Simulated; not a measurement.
# GaGeCl (triplet): relaxing a cheap start

Where does this start of GaGeCl (triplet) end when it is relaxed?

Computed with an electronic-structure code, Gaussian basis. Level: UKS PBE0/def2-TZVP.

## (1) The starting structure

3 atoms, charge 0, spin multiplicity 3.

Atoms are counted from 1 here; the program's logs count them from 0.

Bond lengths: Cl1–Ge2 2.411 Å, Cl1–Ga3 2.441 Å, Ge2–Ga3 2.600 Å. Angles: Ge2–Cl1–Ga3 64.8°, Cl1–Ge2–Ga3 58.1°, Cl1–Ga3–Ge2 57.0°.

The start was built by rule and, where that kept it together, relaxed with GFN2-xTB. Sticks and bond lists go by distance. No spin-orbit coupling is included. 

## (2) The run

Input file in.yaml:

```yaml
crystal:
  periodic: [false, false, false]
  atoms:
    - {symbol: Cl, position_ang: [-1.385007, -0.877187, -0.007737]}
    - {symbol: Ge, position_ang: [-0.337169, 1.293903, 0.010810]}
    - {symbol: Ga, position_ang: [1.055528, -0.902001, -0.007328]}
basis:
  gaussian: {orbitals: def2-TZVP}
magnetization: {spin_polarized: true, initial_magnetization: 2}
hamiltonian: {xc: pbe0}
relax: {f_tol: 0.004, max_steps: 80}
```

Command:

```
$ dft run in.yaml --threads 1 --pin off --events-out ev --progress --plain --max-ram 2176MiB
```

Log, shortened:

```text
Functional definition: PBE0
  name "PBE0"
  cite "Adamo & Barone, J. Chem. Phys. 110, 6158 (1999) doi:10.1063/1.478522"
  cite "Perdew, Burke & Ernzerhof, Phys. Rev. Lett. 77, 3865 (1996) doi:10.1103/PhysRevLett.77.3865"
  parent pbe
[...]
912 factors; integrals over basis functions are off by at most 3.0e-4 eV
[...]
mean field -121401.68927140 eV, -4461.4297917034 hartree, gradient 6.0e-5 eV, S^2 2.010589; 0 other end points of the search recorded, 0 dependent functions left out
[...]
reference -121401.68929656 eV, -4461.4297926280 hartree; 41, 39 occupied and 92, 94 virtual orbitals, 912 factors
relax step   1: F+E_penalty+E_count = -121401.68927140 eV  Δ(F+E_penalty+E_count) = +0.000e0 eV  max|allowed force component| = 3.821e-1 eV/Å  Δτ_max = 0.0000 Å  (34 SCF iters, accepted)
[...]
relax step   4: F+E_penalty+E_count = -121401.71598813 eV  Δ(F+E_penalty+E_count) = -2.431e-4 eV  max|allowed force component| = 2.603e-2 eV/Å  Δτ_max = 0.0076 Å  (32 SCF iters, accepted)
[...]
relax step   5: F+E_penalty+E_count = -121401.71606575 eV  Δ(F+E_penalty+E_count) = -7.762e-5 eV  max|allowed force component| = 7.148e-4 eV/Å  Δτ_max = 0.0026 Å  (33 SCF iters, accepted)
912 factors; integrals over basis functions are off by at most 2.7e-4 eV
[...]
mean field -121401.71606575 eV, -4461.4307763778 hartree, gradient 1.1e-5 eV, S^2 2.009815; 1 other end points of the search recorded, 0 dependent functions left out
[...]
reference -121401.71609084 eV, -4461.4307772996 hartree; 41, 39 occupied and 92, 94 virtual orbitals, 912 factors
Total energy: -121401.71609084 eV, -4461.4307772996 hartree
Atom 0 at    -1.460434    -0.840230    -0.007445 Å, force     0.000610    -0.000201    -0.000002 eV/Å
Atom 1 at    -0.343008     1.238491     0.010342 Å, force     0.000104     0.000185     0.000002 eV/Å
Atom 2 at     1.136794    -0.883547    -0.007152 Å, force    -0.000715     0.000016    -0.000000 eV/Å
Dipole moment:     0.407132     0.015527     0.000234 e Å
```

Run time: 76 s. Hardware: 1 thread of Arm Neoverse V1, shared host; peak memory 0.41 GiB.

Relaxation path:

| step | energy from step 1 (eV) | largest force component (eV/Å) |
| --- | --- | --- |
| 1 | 0.0000 | 0.3821 |
| 2 | -0.0140 | 0.1979 |
| 3 | -0.0265 | 0.0657 |
| 4 | -0.0267 | 0.0260 |
| 5 | -0.0268 | 0.0007 |

Distances of close pairs at the start and the end, largest changes first:

| bond | before (Å) | after (Å) | change (Å) |
| --- | --- | --- | --- |
| Cl1–Ga3 | 2.441 | 2.598 | +0.157 |
| Cl1–Ge2 | 2.411 | 2.360 | -0.051 |
| Ge2–Ga3 | 2.600 | 2.587 | -0.013 |

Mulliken charges at the end point, from the report:

| atom | value (e) |
| --- | --- |
| Cl1 | -0.33 |
| Ge2 | 0.02 |
| Ga3 | 0.30 |

At the end: Bond lengths: Cl1–Ge2 2.360 Å, Cl1–Ga3 2.598 Å, Ge2–Ga3 2.587 Å. Angles: Ge2–Cl1–Ga3 62.7°, Cl1–Ge2–Ga3 63.1°, Cl1–Ga3–Ge2 54.2°.

## (3) Results

| quantity | value |
| --- | --- |
| steps | 5 |
| energy gained | 0.027 eV |
| shift from the start (rms) | 0.076 Å |
| total energy | -121401.7161 eV |
| dipole moment | 1.96 D |
| ⟨S²⟩ | 2.010 |

What this shows: The bonds of the start are those of the end. Cl1–Ga3 went from 2.441 to 2.598 Å. No vibrations were run, so this is a stationary point, not a proven minimum, and this spin need not be the ground state's.
